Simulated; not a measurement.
# CuPt7: one candidate structure, part 3 of 3

Aim: relax CuPt7 from this start, structure reported for this formula (Fm-3m, No. 225), and see where it ends.

DFT PBE, scalar-relativistic, plane waves, PAW.

## (4) Full relaxation

File input.yaml:

```yaml
crystal:
  lattice:
    - [0.0, 3.9325306255, 3.9325306255]
    - [3.9325306255, 0.0, 3.9325306255]
    - [3.9325306255, 3.9325306255, 0.0]
  atoms:
    - { symbol: Cu, position: [0.0, 0.0, 0.0] }
    - { symbol: Pt, position: [0.5, 0.5, 0.5] }
    - { symbol: Pt, position: [0.5, 0.0, 0.0] }
    - { symbol: Pt, position: [0.5, 0.0, 0.5] }
    - { symbol: Pt, position: [0.0, 0.5, 0.5] }
    - { symbol: Pt, position: [0.0, 0.5, 0.0] }
    - { symbol: Pt, position: [0.5, 0.5, 0.0] }
    - { symbol: Pt, position: [0.0, 0.0, 0.5] }
basis:
  ecutwfc: 420
kpoints:
  mp_grid: { grid: [8, 8, 8] }
hamiltonian:
  xc: pbe
scf:
  occupations: { method: gaussian, width: 0.1 }
output:
  forces: true
  stress: true
  eigenvalues: true
relax:
  adjacent_minimum: "off"
  f_tol: 0.01
  max_steps: 80
  cell: { stress_tol: 0.05 }
```

Command:

```
$ dft run input.yaml --threads 1 --pin off --max-ram 2560MiB --backend cpu --events-out ev --progress --plain --runs-dir out
```

What it wrote:

```text
Warning: RAYON_NUM_THREADS=1 ignored (pool sized by the plan → 1); use --threads N
Engine: dft, aarch64-unknown-linux-gnu
Pseudopotentials: kind: paw
Pseudopotential: Cu, paw, valence charge 19, recommended cutoff 420 eV (normal), Cu.paw
Pseudopotential: Pt, paw, valence charge 18, recommended cutoff 420 eV (normal), Pt.paw
Functional definition: PBE
  parameter kappa = 0.804
  parameter beta = 0.06672455060314922
  exchange = pbe_x(kappa = kappa, mu = beta*pi^2/3)
  correlation = pbe_c(beta = beta)
Crystal: 8 atoms, lattice volume = 121.632 Å³
Basis set: ecut = 420 eV, 2421 PW (Γ), exchange–correlation on 80×80×80 points (8 copies of the dense FFT grid, shifted against one another)
Bands: 87, of which v1, the nominal top of the filled ones, is band 73 counted from 1 (72 counted from 0)
Symmetry: 48 space group operations
Space group: Fm-3m (ITA 225), of the structure as read, at distance tolerance 5.0e-5 Å
k-points: 29 of 512
Non-local potential: Cu, projectors of the file, l = 0: 3, l = 1: 2, l = 2: 3, l = 3: 1
Non-local potential: Pt, projectors of the file, l = 0: 3, l = 1: 2, l = 2: 2, l = 3: 1
PAW form: soft (Blöchl's): semilocal exchange-correlation on the pseudo side does not see the compensation charge
PAW one-centre angular grid: Cu, 590 points (default); XC on 64 Gauss nodes
PAW one-centre angular grid: Pt, 590 points (default); XC on 64 Gauss nodes
Initial density: superposition of atomic densities (neutral atoms: chi_scale 0, normalization atom), corrected by the library's trained network
Initial wavefunctions: pseudopotential atomic-orbital guess
Functional: x = pbe(κ = 0.804, μ = 0.2195149727645171), c = pbe(β = 0.06672455060314922)
SCF iter   1: F=—  HF=-94286.895660 eV  |F-HF|=—  |Δ(HF+E_count)|=         —  Δρ=6.94e-3  dr2=4.89e-2  ethr=1.77e-3  ⟨swp⟩=5.2  Hψ=8265  notcnv=0  defer=78
preconditioner: auto → Kerker (q_TF=auto, 2.809 Å⁻¹)  [metal: Δε(μ)=0.016 eV  Ē_g=8.516 eV  σ=0.100 eV  W_gap=0.09  n_scr=58 (ndim 8)  ℏωp=30.3 eV  f_vac=0.000  D(μ)=12.02/eV (n_scr^D=168)]
SCF iter   2: F=—  HF=-94286.897045 eV  |F-HF|=—  |Δ(HF+E_count)|=   1.38e-3  Δρ=2.54e-3  dr2=8.35e-3  ethr=3.37e-5  ⟨swp⟩=2.2  Hψ=4269  notcnv=0  defer=81
SCF iter   3: F=—  HF=-94286.896548 eV  |F-HF|=—  |Δ(HF+E_count)|=   4.97e-4  Δρ=1.35e-3  dr2=3.16e-3  ethr=5.76e-6  ⟨swp⟩=2.0  Hψ=3675  notcnv=0  defer=81
SCF iter   4: F=—  HF=-94286.896335 eV  |F-HF|=—  |Δ(HF+E_count)|=   2.13e-4  Δρ=3.19e-4  dr2=1.92e-4  ethr=2.18e-6  ⟨swp⟩=2.0  Hψ=2747  notcnv=0  defer=81
SCF iter   5: F=—  HF=-94286.896335 eV  |F-HF|=—  |Δ(HF+E_count)|=   7.74e-8  Δρ=1.00e-4  dr2=2.18e-5  ethr=1.33e-7  ⟨swp⟩=2.1  Hψ=4375  notcnv=0  defer=81
SCF iter   6: F=—  HF=-94286.896339 eV  |F-HF|=—  |Δ(HF+E_count)|=   4.17e-6  Δρ=2.66e-5  dr2=1.75e-6  ethr=1.50e-8  ⟨swp⟩=2.0  Hψ=3406  notcnv=0  defer=81
SCF iter   7: F=—  HF=-94286.896339 eV  |F-HF|=—  |Δ(HF+E_count)|=   2.80e-7  Δρ=1.31e-5  dr2=2.87e-7  ethr=1.21e-9  ⟨swp⟩=2.0  Hψ=4384  notcnv=0  defer=81
SCF iter   8: F=-94286.896339 eV  HF=-94286.896339 eV  |F-HF|=1.25e-9  |Δ(HF+E_count)|=   1.33e-8  Δρ=2.62e-6  dr2=6.97e-9  ethr=6.90e-11  ⟨swp⟩=8.4  Hψ=9330  notcnv=0
SCF 1 converged in 8 iterations: F = -94286.896339 eV  dr2 = 6.97e-9
relax step   1: F+E_penalty+E_count = -94286.89633861 eV  Δ(F+E_penalty+E_count) = +0.000e0 eV  max|allowed force component| = 7.238e-29 eV/Å  Δτ_max = 0.0000 Å  P = +0.270 GPa  Ω = 121.632 Å³  (8 SCF iters, dr2 threshold 1.00e-7 eV, accepted)
Crystal: 8 atoms, lattice volume = 122.007 Å³
Initial density: handed on by an earlier stage of this run
Initial wavefunctions: those handed on with the density
iter 1 solved again at ethr=9.09e-8 eV; its pass at ethr=3.10e-3 eV (dr2=1.32e-4 eV) is discarded
SCF iter   1: F=—  HF=-94286.895962 eV  |F-HF|=—  |Δ(HF+E_count)|=         —  Δρ=2.96e-4  dr2=1.62e-4  ethr=9.09e-8  ⟨swp⟩=3.0  Hψ=9863  notcnv=0
preconditioner: auto → Kerker (q_TF=auto, 2.808 Å⁻¹)  [metal: Δε(μ)=0.008 eV  Ē_g=8.481 eV  σ=0.100 eV  W_gap=0.05  n_scr=58 (ndim 8)  ℏωp=30.3 eV  f_vac=0.000  D(μ)=12.59/eV (n_scr^D=168)]
SCF iter   2: F=—  HF=-94286.895940 eV  |F-HF|=—  |Δ(HF+E_count)|=   2.18e-5  Δρ=1.73e-4  dr2=6.05e-5  ethr=9.09e-8  ⟨swp⟩=1.0  Hψ=2523  notcnv=0
SCF iter   3: F=—  HF=-94286.895930 eV  |F-HF|=—  |Δ(HF+E_count)|=   1.07e-5  Δρ=3.44e-5  dr2=3.78e-6  ethr=4.18e-8  ⟨swp⟩=2.0  Hψ=3298  notcnv=0
SCF iter   4: F=—  HF=-94286.895929 eV  |F-HF|=—  |Δ(HF+E_count)|=   6.09e-7  Δρ=2.19e-5  dr2=3.49e-7  ethr=2.60e-9  ⟨swp⟩=1.6  Hψ=2591  notcnv=0
SCF iter   5: F=—  HF=-94286.895929 eV  |F-HF|=—  |Δ(HF+E_count)|=   4.39e-8  Δρ=1.27e-5  dr2=1.86e-7  ethr=2.41e-10  ⟨swp⟩=2.0  Hψ=4595  notcnv=0
SCF iter   6: F=-94286.895929 eV  HF=-94286.895929 eV  |F-HF|=2.55e-9  |Δ(HF+E_count)|=   3.87e-8  Δρ=1.85e-6  dr2=4.46e-9  ethr=1.26e-10  ⟨swp⟩=3.5  Hψ=6894  notcnv=0
SCF 2 converged in 6 iterations: F = -94286.895929 eV  dr2 = 4.46e-9
relax step   2: F+E_penalty+E_count = -94286.89592882 eV  Δ(F+E_penalty+E_count) = +4.098e-4 eV  max|allowed force component| = 4.592e-28 eV/Å  Δτ_max = 0.0000 Å  P = -0.458 GPa  Ω = 122.007 Å³  energy of the carried Pulay correction = -1.869e-4 eV  (6 SCF iters, dr2 threshold 1.82e-7 eV, rejected (line search))
Crystal: 8 atoms, lattice volume = 121.771 Å³
iter 1 solved again at ethr=3.67e-8 eV; its pass at ethr=3.10e-3 eV (dr2=5.32e-5 eV) is discarded
SCF iter   1: F=—  HF=-94286.896397 eV  |F-HF|=—  |Δ(HF+E_count)|=         —  Δρ=1.86e-4  dr2=6.31e-5  ethr=3.67e-8  ⟨swp⟩=3.0  Hψ=9700  notcnv=0
preconditioner: auto → Kerker (q_TF=auto, 2.809 Å⁻¹)  [metal: Δε(μ)=0.009 eV  Ē_g=8.498 eV  σ=0.100 eV  W_gap=0.05  n_scr=58 (ndim 8)  ℏωp=30.3 eV  f_vac=0.000  D(μ)=12.50/eV (n_scr^D=168)]
SCF iter   2: F=—  HF=-94286.896392 eV  |F-HF|=—  |Δ(HF+E_count)|=   5.62e-6  Δρ=1.09e-4  dr2=2.35e-5  ethr=3.67e-8  ⟨swp⟩=1.0  Hψ=2523  notcnv=0
SCF iter   3: F=—  HF=-94286.896378 eV  |F-HF|=—  |Δ(HF+E_count)|=   1.34e-5  Δρ=2.11e-5  dr2=1.43e-6  ethr=1.62e-8  ⟨swp⟩=2.1  Hψ=3427  notcnv=0
SCF iter   4: F=—  HF=-94286.896386 eV  |F-HF|=—  |Δ(HF+E_count)|=   7.75e-6  Δρ=1.28e-5  dr2=1.22e-7  ethr=9.84e-10  ⟨swp⟩=1.5  Hψ=2556  notcnv=0
SCF iter   5: F=—  HF=-94286.896386 eV  |F-HF|=—  |Δ(HF+E_count)|=   1.48e-8  Δρ=7.99e-6  dr2=7.21e-8  ethr=8.41e-11  ⟨swp⟩=2.0  Hψ=4595  notcnv=0
SCF iter   6: F=—  HF=-94286.896386 eV  |F-HF|=—  |Δ(HF+E_count)|=   1.52e-8  Δρ=1.21e-6  dr2=1.16e-9  ethr=4.97e-11  ⟨swp⟩=2.0  Hψ=4333  notcnv=0
SCF iter   7: F=—  HF=-94286.896386 eV  |F-HF|=—  |Δ(HF+E_count)|=  3.49e-10  Δρ=3.37e-7  dr2=1.34e-10  ethr=1.00e-12  ⟨swp⟩=2.0  Hψ=3110  notcnv=0
SCF iter   8: F=-94286.896386 eV  HF=-94286.896386 eV  |F-HF|=1.46e-11  |Δ(HF+E_count)|=  1.46e-11  Δρ=1.12e-7  dr2=1.76e-11  ethr=1.00e-12  ⟨swp⟩=4.0  Hψ=7634  notcnv=0
SCF 3 converged in 8 iterations: F = -94286.896386 eV  dr2 = 1.76e-11
relax step   3: F+E_penalty+E_count = -94286.89638582 eV  Δ(F+E_penalty+E_count) = -4.721e-5 eV  max|allowed force component| = 3.524e-28 eV/Å  Δτ_max = 0.0000 Å  P = -0.001 GPa  Ω = 121.771 Å³  energy of the carried Pulay correction = -6.925e-5 eV  (8 SCF iters, accepted)
Initial wavefunctions: pseudopotential atomic-orbital guess (no wavefunctions were taken with the density)
iter 1 solved again at ethr=2.40e-8 eV; its pass at ethr=3.10e-3 eV (dr2=3.48e-5 eV) is discarded
SCF iter   1: F=—  HF=-94286.896410 eV  |F-HF|=—  |Δ(HF+E_count)|=         —  Δρ=1.23e-4  dr2=3.79e-7  ethr=2.40e-8  ⟨swp⟩=3.4  Hψ=14910  notcnv=0
preconditioner: auto → Kerker (q_TF=auto, 2.809 Å⁻¹)  [metal: Δε(μ)=0.009 eV  Ē_g=8.498 eV  σ=0.100 eV  W_gap=0.05  n_scr=58 (ndim 8)  ℏωp=30.3 eV  f_vac=0.000  D(μ)=12.52/eV (n_scr^D=168)]
SCF iter   2: F=—  HF=-94286.896445 eV  |F-HF|=—  |Δ(HF+E_count)|=   3.48e-5  Δρ=6.25e-5  dr2=9.86e-8  ethr=2.61e-10  ⟨swp⟩=2.1  Hψ=3055  notcnv=0
iter 3 did not close the SCF: its close was put off for the readings that it lacked (scf_convergence_deferred on its scf_iter line)
SCF iter   3: F=-94286.896458 eV  HF=-94286.896458 eV  |F-HF|=2.91e-11  |Δ(HF+E_count)|=   1.25e-5  Δρ=3.01e-7  dr2=6.28e-11  ethr=6.80e-11  ⟨swp⟩=1.0  Hψ=2523  notcnv=0
iter 4 did not close the SCF: its close was put off for the readings that it lacked (scf_convergence_deferred on its scf_iter line)
SCF iter   4: F=-94286.896458 eV  HF=-94286.896458 eV  |F-HF|=1.46e-11  |Δ(HF+E_count)|=  1.46e-11  Δρ=1.58e-7  dr2=2.19e-11  ethr=1.00e-12  ⟨swp⟩=1.8  Hψ=3001  notcnv=0
iter 5 did not close the SCF: its close was put off for the readings that it lacked (scf_convergence_deferred on its scf_iter line)
SCF iter   5: F=-94286.896458 eV  HF=-94286.896458 eV  |F-HF|=1.46e-11  |Δ(HF+E_count)|=  4.37e-11  Δρ=8.10e-8  dr2=5.03e-12  ethr=1.00e-12  ⟨swp⟩=1.0  Hψ=2523  notcnv=0
iter 6 did not close the SCF: its close was put off for the readings that it lacked (scf_convergence_deferred on its scf_iter line)
SCF iter   6: F=-94286.896458 eV  HF=-94286.896458 eV  |F-HF|=2.91e-11  |Δ(HF+E_count)|=  1.46e-11  Δρ=3.37e-8  dr2=1.46e-12  ethr=1.00e-12  ⟨swp⟩=1.0  Hψ=2523  notcnv=0
SCF iter   7: F=-94286.896458 eV  HF=-94286.896458 eV  |F-HF|=1.46e-11  |Δ(HF+E_count)|=  4.37e-11  Δρ=1.49e-8  dr2=3.45e-13  ethr=1.00e-12  ⟨swp⟩=2.0  Hψ=5724  notcnv=0
SCF 4 converged in 7 iterations: F = -94286.896458 eV  dr2 = 3.45e-13
relax step   4: F+E_penalty+E_count = -94286.89645755 eV  Δ(F+E_penalty+E_count) = -7.173e-5 eV  max|allowed force component| = 4.365e-28 eV/Å  Δτ_max = 0.0000 Å  P = -0.002 GPa  Ω = 121.771 Å³  stress off target by 1.67e-3 GPa  SCF on the basis re-selected at this cell (its energy is not comparable with the rows above)  (7 SCF iters)
basis re-selected at this cell: Δ(F+E_penalty+E_count) = -7.173e-5 eV, ΔP = -0.001 GPa vs the last step (what re-selecting the basis moved, of the pressure what is left beyond the Pulay correction that the steps carried, after the strain that the cell walked since its last selection, with what the two solves' SCF thresholds leave and, on support functions, any second-order correction that the steps lacked; it is no measure of the basis error at this ecutwfc). This SCF's stress stands 1.67e-3 GPa from its target on what of the cell is left free (relax.cell.stress_tol is 5.00e-2 GPa) and its largest allowed force component is 4.37e-28 eV/Å (relax.f_tol is 1.00e-2 eV/Å): within both
SCF converged after 7 iterations
Free energy (F): -94286.896458 eV
Harris-Foulkes:  -94286.896458 eV  (|F-HF|=1.46e-11)
Internal energy: -94286.833871 eV  (E = F + TS)
E sigma→0 (E₀):  -94286.865164 eV
Entropy (-TS):   -0.062587 eV (-7.823 meV/atom)
Fermi energy:    21.573686 eV
--- Per-component energies (eV) ---
  E_band       = -1357.991915
  E_kinetic    = 4759.375126
  E_local      = -14838.927664  (includes V_loc(G=0)·N_el)
  E_nonlocal   = 1793.556158
  E_hartree    = 5820.886871
  E_xc         = -1920.730712
  E_vxc        = -2233.722515  (∫ρ·V_xc dr)
  E_paw        = -67845.410581  (= ΣΔE_a)
  E_vpaw       = -2480.048506  (= ΣTr[D̂ρ^β])
  E_aug_tail   = 0.001729  (compensation charges beyond the density's cutoff)
  E_ewald      = -22055.584797
  E_smearing   = -0.062587  (= −TS)
  E_closure    = -0.000000  (closes the sum)
  Σ components = -94286.896458   (vs F -94286.896458, Δ=0.00e0)
--- Forces (eV/Å), atoms counted from 1 ---
  atom   1  Cu     0.00000000     0.00000000     0.00000000
  atom   2  Pt    -0.00000000     0.00000000    -0.00000000
  atom   3  Pt    -0.00000000    -0.00000000    -0.00000000
  atom   4  Pt    -0.00000000     0.00000000     0.00000000
  atom   5  Pt    -0.00000000     0.00000000    -0.00000000
  atom   6  Pt    -0.00000000     0.00000000     0.00000000
  atom   7  Pt    -0.00000000     0.00000000     0.00000000
  atom   8  Pt    -0.00000000     0.00000000     0.00000000
  max |Σ_I F_I| component: 1.74e-27 eV/Å
--- Stress (GPa, compression-positive) ---
       -0.001670       0.000000      -0.000000
        0.000000      -0.001670       0.000000
        0.000000       0.000000      -0.001670
  P = ⅓ Tr σ = -0.0017 GPa (-0.017 kbar)
--- Band table (eV; the first three rows and the last of 29) ---
  k-point 0: bands = ["-90.0443", "-76.9602", "-76.7571", "-76.7367", "-76.7367", "-76.7367", "-76.7262", "-76.7262", "-47.4346", "-47.4346", "-47.4346", "-31.3231", "-31.3231", "-31.3231", "-31.2608", "-31.0883", "-31.0883", "-31.0883", "-30.9786", "-30.9786", "-30.9786", "-30.9463", "-30.9463", "-30.9463", "-30.8714", "-30.8714", "-30.8041", "-30.8041", "-30.8041", "-30.7705", "-30.7705", "-30.7705", "11.8411", "14.6060", "14.6373", "14.6373", "14.6373", "15.0299", "15.1854", "15.1854", "15.7342", "15.7342", "15.7342", "17.8642", "17.8642", "17.8642", "17.9526", "17.9526", "17.9526", "18.5516", "18.5516", "18.7071", "18.7071", "18.7071", "20.0995", "20.0995", "21.0169", "21.0169", "21.0169", "21.1316", "21.1316", "21.2437", "21.2437", "21.2437", "21.3075", "21.6456", "21.6456", "21.7550", "21.7634", "21.7634", "21.7634", "21.8876", "21.8876", "21.8876", "22.1977", "22.1977", "22.1977", "23.4591", "23.4591", "23.4591", "27.0582", "27.0582", "27.0582", "27.3960", "30.0711", "30.0711", "30.2007"]
  k-point 1: bands = ["-90.0443", "-76.9602", "-76.7564", "-76.7375", "-76.7363", "-76.7363", "-76.7266", "-76.7266", "-47.4345", "-47.4345", "-47.4345", "-31.3170", "-31.3170", "-31.3105", "-31.2511", "-31.0922", "-31.0803", "-31.0803", "-30.9849", "-30.9780", "-30.9780", "-30.9499", "-30.9499", "-30.9439", "-30.8764", "-30.8764", "-30.8173", "-30.8059", "-30.8059", "-30.7751", "-30.7751", "-30.7729", "11.9928", "14.6439", "14.7277", "14.7530", "14.7530", "15.1217", "15.2723", "15.2723", "15.7685", "15.8265", "15.8265", "17.7799", "17.9068", "17.9068", "17.9370", "17.9370", "18.0634", "18.5663", "18.5663", "18.5914", "18.7491", "18.7491", "20.0758", "20.0758", "20.2579", "20.2941", "20.2941", "20.5853", "20.9765", "20.9765", "21.0382", "21.1118", "21.1118", "21.4574", "21.4574", "21.5599", "21.5599", "21.6037", "21.7720", "21.8878", "21.8878", "22.1135", "22.3606", "22.5662", "22.5662", "23.7788", "23.9029", "23.9029", "27.1373", "27.1373", "27.3747", "28.0749", "30.2444", "30.2444", "30.3225"]
  k-point 2: bands = ["-90.0443", "-76.9600", "-76.7542", "-76.7398", "-76.7352", "-76.7352", "-76.7278", "-76.7278", "-47.4345", "-47.4345", "-47.4345", "-31.3015", "-31.3015", "-31.2760", "-31.2238", "-31.1059", "-31.0577", "-31.0577", "-31.0005", "-30.9794", "-30.9794", "-30.9576", "-30.9576", "-30.9380", "-30.8913", "-30.8913", "-30.8523", "-30.8119", "-30.8119", "-30.7848", "-30.7848", "-30.7789", "12.4291", "14.6355", "15.0345", "15.0510", "15.0510", "15.3809", "15.5387", "15.5387", "15.8876", "16.0947", "16.0947", "17.5607", "17.7705", "17.7705", "18.0908", "18.0908", "18.2236", "18.3896", "18.6845", "18.6845", "18.8528", "18.8528", "19.2773", "19.2773", "19.2876", "19.4315", "20.0313", "20.0313", "20.1640", "20.1939", "20.1939", "20.7815", "20.7815", "21.0129", "21.0129", "21.0884", "21.2169", "21.2169", "21.7969", "21.8256", "21.8256", "22.0160", "23.0987", "23.4961", "23.4961", "24.2509", "24.3804", "24.3804", "27.4121", "27.4121", "27.6654", "30.0047", "30.3287", "30.4024", "30.4024"]
  k-point 28: bands = ["-90.0443", "-76.9597", "-76.7442", "-76.7442", "-76.7368", "-76.7365", "-76.7293", "-76.7293", "-47.4345", "-47.4345", "-47.4345", "-31.2391", "-31.2133", "-31.2133", "-31.1106", "-31.1106", "-31.0902", "-31.0789", "-31.0342", "-30.9825", "-30.9743", "-30.9743", "-30.9464", "-30.9254", "-30.9170", "-30.9170", "-30.9098", "-30.8426", "-30.8335", "-30.8335", "-30.8290", "-30.7819", "14.9604", "14.9715", "14.9715", "15.4762", "16.5045", "16.5045", "16.6735", "16.7434", "16.7725", "16.7814", "16.7814", "16.8197", "16.8886", "17.1976", "17.2263", "17.2263", "17.3228", "17.6141", "17.6141", "17.9534", "18.0743", "18.4690", "18.4690", "18.5963", "19.5268", "19.6260", "19.6260", "19.6491", "19.7451", "19.8101", "19.8101", "19.8688", "19.8688", "19.8905", "19.9271", "19.9594", "20.8903", "20.8903", "21.1232", "21.2846", "21.4300", "21.5583", "21.5583", "21.6089", "25.4110", "25.4110", "25.6460", "25.7228", "30.0680", "30.4947", "30.7641", "30.8666", "30.8666", "31.2441", "31.2441"]
--- Relaxed structure (3 steps of the walk, 2 accepted, 1 SCFs on fresh bases) ---
  F+E_penalty+E_count = -94286.89645755 eV   max|allowed force component| = 4.365e-28 eV/Å   (the final SCF, on the basis selected at the relaxed cell)
  cell:  # Å, volume = 121.7706 Å³
    - [1.528611609868677e-34, 3.9340283333692136, 3.9340283333692136]
    - [3.9340283333692136, 7.643058049343385e-35, 3.9340283333692136]
    - [3.9340283333692136, 3.9340283333692136, 1.2738430082238973e-34]
  atoms:
    - { symbol: Cu, position: [2.516210251149009e-46, -2.40949532981412e-46, -2.420514805386744e-46] }
    - { symbol: Pt, position: [0.5000000000000001, 0.5000000000000001, 0.5000000000000001] }
    - { symbol: Pt, position: [0.5000000000000001, 0.0, 0.0] }
    - { symbol: Pt, position: [0.5000000000000001, 0.0, 0.5000000000000002] }
    - { symbol: Pt, position: [0.0, 0.5000000000000001, 0.5000000000000002] }
    - { symbol: Pt, position: [0.0, 0.5000000000000001, 0.0] }
    - { symbol: Pt, position: [0.5000000000000001, 0.5000000000000001, 0.0] }
    - { symbol: Pt, position: [8.09502944742069e-36, 8.09502944742069e-36, 0.5000000000000001] }
```

Run time: 67 s. Hardware: 1 thread of Arm Neoverse V2, shared host; peak memory 0.55 GiB.

Step by step:

```
step  energy from step 1 (eV/cell)  largest force component (eV/Å)  pressure (GPa)  volume (Å³)
   1                        0.0000                          0.0000            0.27       121.63
   2                        0.0004                          0.0000           -0.46       122.01
   3                        0.0000                          0.0000            0.00       121.77
   4                       -0.0001                          0.0000            0.00       121.77
```

Step 1 is the start. Step 4 repeats the geometry before it on a plane-wave basis chosen anew for that cell, so its energy need not be comparable with the rows above. Step 2 was tried and not accepted.

Lengths and angles in the start's conventional setting:

|  | before | after | change |
| --- | --- | --- | --- |
| a (Å) | 7.865 | 7.868 | 0.0 % |
| b (Å) | 7.865 | 7.868 | 0.0 % |
| c (Å) | 7.865 | 7.868 | 0.0 % |
| volume (Å³/atom) | 15.20 | 15.22 | +0.1 % |
| shortest distance (Å) | 2.781 | 2.782 | 0.0 % |
| space group (0.01 Å) | Fm-3m | Fm-3m | same |

The run keeps the 48 symmetry operations of the start, so it could not have lowered the symmetry.

## (5) Changing settings: ecutrho_ratio 8, mixing.algorithm anderson, mixing.beta 0.2, mixing.ndim 4

File input.yaml:

```yaml
crystal:
  lattice:
    - [0.0, 3.9340283334, 3.9340283334]
    - [3.9340283334, 0.0, 3.9340283334]
    - [3.9340283334, 3.9340283334, 0.0]
  atoms:
    - { symbol: Cu, position: [0.0, 0.0, 0.0] }
    - { symbol: Pt, position: [0.5, 0.5, 0.5] }
    - { symbol: Pt, position: [0.5, 0.0, 0.0] }
    - { symbol: Pt, position: [0.5, 0.0, 0.5] }
    - { symbol: Pt, position: [0.0, 0.5, 0.5] }
    - { symbol: Pt, position: [0.0, 0.5, 0.0] }
    - { symbol: Pt, position: [0.5, 0.5, 0.0] }
    - { symbol: Pt, position: [0.0, 0.0, 0.5] }
basis:
  ecutwfc: 420
  ecutrho_ratio: 8
kpoints:
  mp_grid: { grid: [8, 8, 8] }
hamiltonian:
  xc: pbe
scf:
  occupations: { method: gaussian, width: 0.1 }
  mixing: { algorithm: anderson, beta: 0.2, ndim: 4 }
output:
  forces: true
  eigenvalues: true
  stress: true
```

Command:

```
$ dft run input.yaml --threads 1 --pin off --max-ram 2560MiB --backend cpu --events-out ev --progress --plain --runs-dir out
```

What it wrote (excerpt; [...] marks lines left out):

```text
Warning: RAYON_NUM_THREADS=1 ignored (pool sized by the plan → 1); use --threads N
[...]
[... 4 set-up lines as earlier in the session ...]
[...]
Crystal: 8 atoms, lattice volume = 121.771 Å³
[...]
  atom   5  Pt     0.00000000    -0.00000000    -0.00000000
  atom   6  Pt     0.00000000    -0.00000000     0.00000000
  atom   7  Pt     0.00000000    -0.00000000     0.00000000
  atom   8  Pt     0.00000000    -0.00000000     0.00000000
[...]
--- Stress (GPa, compression-positive) ---
       -0.001852      -0.000000      -0.000000
        0.000000      -0.001852       0.000000
        0.000000       0.000000      -0.001852
  P = ⅓ Tr σ = -0.0019 GPa (-0.019 kbar)
--- Band table (eV; the first three rows and the last of 29) ---
[...]
```

Run time: 23 s. Hardware: 1 thread of Arm Neoverse V2, shared host; peak memory 0.59 GiB.

| run | ending | energy change | pressure (GPa) | gap (eV) | force (eV/Å) | cycles | time |
| --- | --- | --- | --- | --- | --- | --- | --- |
| step 4 | converged | 0 | 0.0 | 0.00 | 0.00 | - | 67 s |
| variant | converged | 0.0 meV/atom | 0.0 | 0.00 | 0.00 | 15 | 23 s |

Changing the numerical grids and mixing hardly moves the energy: 0.0 meV/atom.

## (6) Results

This closing draws on all 3 parts. Changes of volume or cell count from the first structure of part 1.

Formation energies count from the elements, computed with the same settings in runs not shown here.

```
                          quantity                                                                      value
               cell (conventional)  a = 7.868 Å, b = 7.868 Å, c = 7.868 Å, α = 90.00°, β = 90.00°, γ = 90.00°
                       space group                                                            Fm-3m (No. 225)
                            volume                                                              15.22 Å³/atom
                   gap on the mesh                                                               none (metal)
formation energy from the elements                                                             -0.071 eV/atom
```

What this shows: The space group stayed Fm-3m, and from the first guess the volume went from 14.77 to 15.22 Å³/atom. With -0.07 eV/atom it lies under the elements, which doesn't yet make it stable against other compounds of them. Spin-orbit coupling is left out for Pt.
